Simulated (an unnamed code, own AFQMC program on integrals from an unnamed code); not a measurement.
# The iridium atom (quartet): quantum Monte Carlo beside coupled cluster, def2-TZVPP, part 2 of 2

unnamed code, Gaussian basis, and an in-house AFQMC program on its integrals; all values are calculated; def2-TZVPP, frozen cores. The steps go on from the part before.

**9. B2PLYP (unrestricted)**

File in.yaml:

```yaml
crystal:
  periodic: [false, false, false]
  atoms:
    - {symbol: Ir, position_ang: [0.000000, 0.000000, 0.000000]}
basis:
  gaussian: {orbitals: def2-TZVPP}
magnetization: {spin_polarized: true, initial_magnetization: 3}
hamiltonian: {xc: {name: B2PLYP}}
correlation: {electrons: outside_noble_gas}
```

On the command line:

```sh
$ dft run in.yaml --threads 1 --pin off --events-out ev --progress --plain --max-ram 5632MiB --backend cpu
```

Output, shortened:

```text
Functional definition: B2PLYP
  name "B2PLYP"
  cite "Grimme, J. Chem. Phys. 124, 034108 (2006) doi:10.1063/1.2148954"
  cite "Becke, Phys. Rev. A 38, 3098 (1988) doi:10.1103/PhysRevA.38.3098"
  cite "Lee, Yang & Parr, Phys. Rev. B 37, 785 (1988) doi:10.1103/PhysRevB.37.785"
[...]
369 factors; integrals over basis functions are off by at most 2.4e-4 eV
[...]
mean field -2828.62487293 eV, -103.9500467694 hartree, gradient 1.5e-6 eV, S^2 3.751724; 6 other end points of the search recorded, 0 dependent functions left out
4 core orbitals not correlated: weight in the atoms' cores, before any rotation towards them, 1.000 or more for the frozen orbitals, at most 0.000 for the correlated occupied ones
reference -2828.62496868 eV, -103.9500502883 hartree; 6, 3 occupied and 46, 49 virtual orbitals, 369 factors
second order -7.70750379 eV of doubles, -0.00000000 eV of singles
Total energy: -2830.70599471 eV, -104.0265265841 hartree
```

Run time: 3.6 s. Hardware: 1 thread of AMD EPYC 7R13 (Zen 3), shared host.

From the report: ⟨S²⟩ of the determinant 3.752 (pure quartet: 3.75).

**10. Phaseless AFQMC, CISD trial on UHF**

It reads the integrals that the CCSD(T) run on this determinant wrote.

On the command line:

```sh
$ afqmc ham --method phaseless --trial cisd --walkers 4000 --populations 20 --least-time 60 --time-step 0.005 --steps-per-block 50 --equilibration-blocks 28 --max-blocks 4000 --target-error 0.00011 --factor-cut 1e-05 --start spin_pure --seed 4474 --release-times 0.24,0.5,1,1.5 --release-step 0.02 --release-every 3 --taylor-order 6
```

Output:

```text
orbitals 52  electrons 6 3  factors 369 of 369
reference energy -103.44572546 Eh
CCSD correlation -0.22699635 Eh in 10 cycles, weight of the determinant in the CISD state 0.9098
energy of the start -103.672342 Eh
 block  time / (1/Eh)  mean weight  energy / Eh
     1     0.250  1.0005  -103.672030
     2     0.500  1.0001  -103.675186
     3     0.750  1.0000  -103.677185
     4     1.000  1.0000  -103.678628
     5     1.250  1.0001  -103.679275
     6     1.500  1.0000  -103.679316
     7     1.750  0.9998  -103.680135
     8     2.000  0.9998  -103.680603
     9     2.250  0.9999  -103.681057
    10     2.500  0.9998  -103.681683
    11     2.750  0.9998  -103.682295
    12     3.000  1.0001  -103.681497
    13     3.250  1.0001  -103.681759
    14     3.500  1.0000  -103.682282
    15     3.750  1.0000  -103.682541
    16     4.000  1.0001  -103.681735
    17     4.250  1.0005  -103.681741
    18     4.500  1.0000  -103.681765
    19     4.750  1.0001  -103.682066
    20     5.000  1.0002  -103.682163
    21     5.250  1.0002  -103.681414
    22     5.500  0.9998  -103.682142
    23     5.750  0.9998  -103.682299
    24     6.000  0.9998  -103.682098
    25     6.250  1.0002  -103.682050
    26     6.500  0.9998  -103.682036
    27     6.750  1.0001  -103.681730
    28     7.000  0.9999  -103.681642
    29     7.250  1.0000  -103.682236
    30     7.500  0.9999  -103.682257
    31     7.750  0.9999  -103.681863
    32     8.000  0.9999  -103.682893
    33     8.250  1.0000  -103.682621
    34     8.500  1.0002  -103.681925
    35     8.750  0.9997  -103.682076
    36     9.000  0.9999  -103.681538
    37     9.250  0.9997  -103.681751
    38     9.500  1.0001  -103.681593
    39     9.750  1.0000  -103.681536
    40    10.000  0.9996  -103.681917
    41    10.250  0.9998  -103.681728
    42    10.500  1.0001  -103.681087
    43    10.750  0.9997  -103.681875
    44    11.000  1.0002  -103.681213
    45    11.250  1.0002  -103.680907
    46    11.500  0.9995  -103.681151
    47    11.750  1.0000  -103.681273
    48    12.000  1.0001  -103.681201
    49    12.250  0.9998  -103.681612
    50    12.500  0.9997  -103.680773
    51    12.750  0.9990  -103.681504
    52    13.000  0.9998  -103.681755
    53    13.250  0.9999  -103.683672
    54    13.500  1.0000  -103.681602
    55    13.750  1.0002  -103.681881
    56    14.000  0.9998  -103.681304
    57    14.250  0.9999  -103.681136
    58    14.500  0.9999  -103.681835
    59    14.750  0.9999  -103.681649
    60    15.000  1.0001  -103.682115
    61    15.250  1.0000  -103.681853
    62    15.500  1.0002  -103.680973
    63    15.750  0.9999  -103.680848
    64    16.000  1.0002  -103.680884
    65    16.250  1.0001  -103.680189
    66    16.500  1.0003  -103.680251
    67    16.750  1.0000  -103.680967
    68    17.000  0.9999  -103.681357
    69    17.250  0.9997  -103.680843
    70    17.500  1.0004  -103.680468
    71    17.750  0.9994  -103.680144
    72    18.000  1.0000  -103.680774
    73    18.250  0.9998  -103.680741
    74    18.500  1.0004  -103.681423
    75    18.750  0.9996  -103.681220
    76    19.000  0.9995  -103.681333
    77    19.250  0.9999  -103.681004
    78    19.500  1.0000  -103.681079
error from the spread of 20 populations
released: time / (1/Eh)  energy / Eh  error  mean overlap
  0.24  -103.682037  0.000465  0.9999
  0.50  -103.681713  0.000077  1.0000
  1.00  -103.681776  0.000107  0.9978
  1.50  -103.682945  0.000952  0.9916
energy -103.681437 +/- 0.000100 Eh
```

Energy -2821.3156 ± 0.0027 eV. The run doesn't count as converged. Caveats: constraint bias not in the error; halves of the run differ.

**11. Phaseless AFQMC, single-determinant trial on UHF**

It reads the integrals that the CCSD(T) run on this determinant wrote.

On the command line:

```sh
$ afqmc ham --method phaseless --trial hf --walkers 4000 --populations 20 --least-time 40 --time-step 0.005 --steps-per-block 20 --equilibration-blocks 112 --max-blocks 4000 --target-error 0.00054 --factor-cut 1e-05 --start spin_pure --seed 5345 --taylor-order 6
```

Output:

```text
orbitals 52  electrons 6 3  factors 369 of 369
reference energy -103.44572546 Eh
CCSD correlation -0.22699635 Eh in 10 cycles, weight of the determinant in the CISD state 0.9098
energy of the start -103.445843 Eh
 block  time / (1/Eh)  mean weight  energy / Eh
     1     0.100  1.0011  -103.513158
     2     0.200  1.0017  -103.557504
     3     0.300  1.0019  -103.588517
     4     0.400  1.0017  -103.610240
     5     0.500  1.0013  -103.622521
     6     0.600  1.0007  -103.632225
     7     0.700  1.0005  -103.638866
     8     0.800  1.0006  -103.644821
     9     0.900  1.0001  -103.648470
    10     1.000  1.0004  -103.652686
    19     1.900  1.0002  -103.675986
    28     2.800  1.0000  -103.680259
    37     3.700  1.0000  -103.682945
    46     4.600  0.9998  -103.685737
    55     5.500  0.9999  -103.685444
    64     6.400  0.9997  -103.686243
    73     7.300  0.9999  -103.680599
    82     8.200  1.0002  -103.679189
    91     9.100  0.9998  -103.677523
   100    10.000  0.9999  -103.681076
   109    10.900  0.9994  -103.680108
   118    11.800  0.9998  -103.676436
   127    12.700  0.9999  -103.672432
   136    13.600  1.0000  -103.675868
   145    14.500  0.9998  -103.687003
   154    15.400  0.9997  -103.681653
   163    16.300  0.9999  -103.682388
   172    17.200  0.9998  -103.675540
   181    18.100  1.0001  -103.672251
   190    19.000  1.0002  -103.676219
   199    19.900  1.0002  -103.678523
   208    20.800  1.0000  -103.679275
   217    21.700  0.9999  -103.676314
   226    22.600  0.9998  -103.675071
   235    23.500  1.0000  -103.673122
   244    24.400  0.9999  -103.676549
   253    25.300  0.9999  -103.673894
   262    26.200  0.9998  -103.674353
   271    27.100  0.9998  -103.676935
   280    28.000  0.9997  -103.676656
   289    28.900  0.9999  -103.674876
   298    29.800  1.0000  -103.672438
   307    30.700  0.9998  -103.675615
   316    31.600  0.9997  -103.676896
   325    32.500  1.0003  -103.674328
   334    33.400  0.9995  -103.676270
   343    34.300  1.0001  -103.677776
   352    35.200  1.0000  -103.678844
   361    36.100  1.0004  -103.673910
   370    37.000  0.9998  -103.674473
   379    37.900  0.9999  -103.676842
   388    38.800  1.0001  -103.673720
error from the spread of 20 populations
energy -103.676693 +/- 0.000529 Eh
```

Energy -2821.1865 ± 0.0144 eV. Caveats: constraint bias not in the error.

**12. Free-projection AFQMC, CISD trial on UHF**

It reads the integrals that the CCSD(T) run on this determinant wrote.

On the command line:

```sh
$ afqmc ham --method free --trial cisd --walkers 4000 --time-step 0.03 --max-blocks 4000 --target-error 0.00022 --factor-cut 1e-05 --seed 2605 --times 0,0.3,0.6,1.2,1.8,2.4,3.6,4.8,6 --taylor-order 8
```

Output:

```text
orbitals 52  electrons 6 3  factors 369 of 369
reference energy -103.44572546 Eh
CCSD correlation -0.22699635 Eh in 10 cycles, weight of the determinant in the CISD state 0.9098
repeat  energy at the last time / Eh  error
    10  -103.682564  0.000282
    20  -103.682377  0.000218
    30  -103.682464  0.000204
time / (1/Eh)  energy / Eh  error  mean overlap
  0.00  -103.672726  0.000029  1.0992
  0.30  -103.678944  0.000038  1.1005
  0.60  -103.680532  0.000043  1.1018
  1.20  -103.681458  0.000048  1.1041
  1.80  -103.681770  0.000061  1.1051
  2.40  -103.681912  0.000085  1.1053
  3.60  -103.682009  0.000099  1.1130
  4.80  -103.682128  0.000121  1.1167
  6.00  -103.682460  0.000197  1.1093
energy -103.682460 +/- 0.000197 Eh
```

Hardware: 1 × NVIDIA H100 80GB HBM3 with 2 threads of AMD EPYC 7R13 (Zen 3), shared host.

Energy -2821.3435 ± 0.0054 eV. Caveats: remainder of the start not in the error.

**13. AFQMC on the ladder**

On the UHF determinant, counted from CCSDT(Q) (a yardstick, not exact):

```tsv
level	energy (eV)	from CCSDT(Q) (kcal/mol)	statistical error (kcal/mol)
HF	-2814.9016	+148.28	
MP2	-2821.1081	+5.15	
CCSD	-2821.0785	+5.83	
CCSD(T)	-2821.3229	+0.20	
CCSDT(Q)	-2821.3314	0.00	
Phaseless AFQMC, single-determinant trial, step 0.005, 4000 walkers	-2821.1865	+3.34	0.33
Free-projection AFQMC, CISD trial, step 0.03, 4000 walkers	-2821.3435	-0.28	0.12
```

The functionals' totals stand on their own zeros and serve differences with other points: PBE -2837.470 eV; r2SCAN -2837.658 eV; PBE0 -2836.223 eV; B3LYP -2837.564 eV; wB97M-V -2833.832 eV; B2PLYP -2830.706 eV.

**14. Outcome**

The summary covers parts 1 to 2.

```
                                                      quantity                  value
                                  CCSD(T) on UHF from CCSDT(Q)         +0.20 kcal/mol
Phaseless AFQMC, single-determinant trial on UHF from CCSDT(Q)  +3.34 ± 0.33 kcal/mol
        Free-projection AFQMC, CISD trial on UHF from CCSDT(Q)  -0.28 ± 0.12 kcal/mol
```

**Reading.** Free projection has no constraint; at the last time it gives -0.28 ± 0.12 kcal/mol, and from a start that isn't spin pure other spins can mix in. Error bars are statistical and leave out the constraint, the time step and what remains of the start. Ir carries a core potential, and spin-orbit coupling is left out.
